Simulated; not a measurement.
## MoRh: the effect of functional

MoRh:

```
Rh Mo
1.0
     2.73837    0.00000    0.00000
    -1.36918    2.37150    0.00000
     0.00000    0.00000    4.34678
Rh Mo
1 1
Direct
  0.33333 0.66667 0.00000
  0.00000 0.00000 0.50000
```

The cell comes from a database or a generator and needn't be the stable form of this composition.

The cell isn't the ideal one: volume scaled by 0.94.

Alike in all runs:

```yaml
Program: an electronic-structure code
Task: single point
Potentials_or_basis: all-electron LAPW, scalar-relativistic
Basis_error_allowed: 0.001 eV/atom
k_mesh: 11 × 11 × 6
Occupations: fermi-dirac, width 0.05 eV
Spin: no spin polarisation
```

```tsv
functional	cutoff	pressure (GPa)
LDA	267 eV (chosen from the basis error)	?
PBEsol	268 eV (chosen from the basis error)	4.0
r2SCAN	268 eV (chosen from the basis error)	8.9
```

What does the run with functional LDA give?

Pressure -1.6 GPa.

Cost: 3 timed runs behind this (inputs of 2 atoms) took 83 to 87 s of wall time each, on one thread of Intel Xeon at 2.5 GHz (Skylake/Cascade Lake). The hosts were shared with other jobs. The program was a development build.
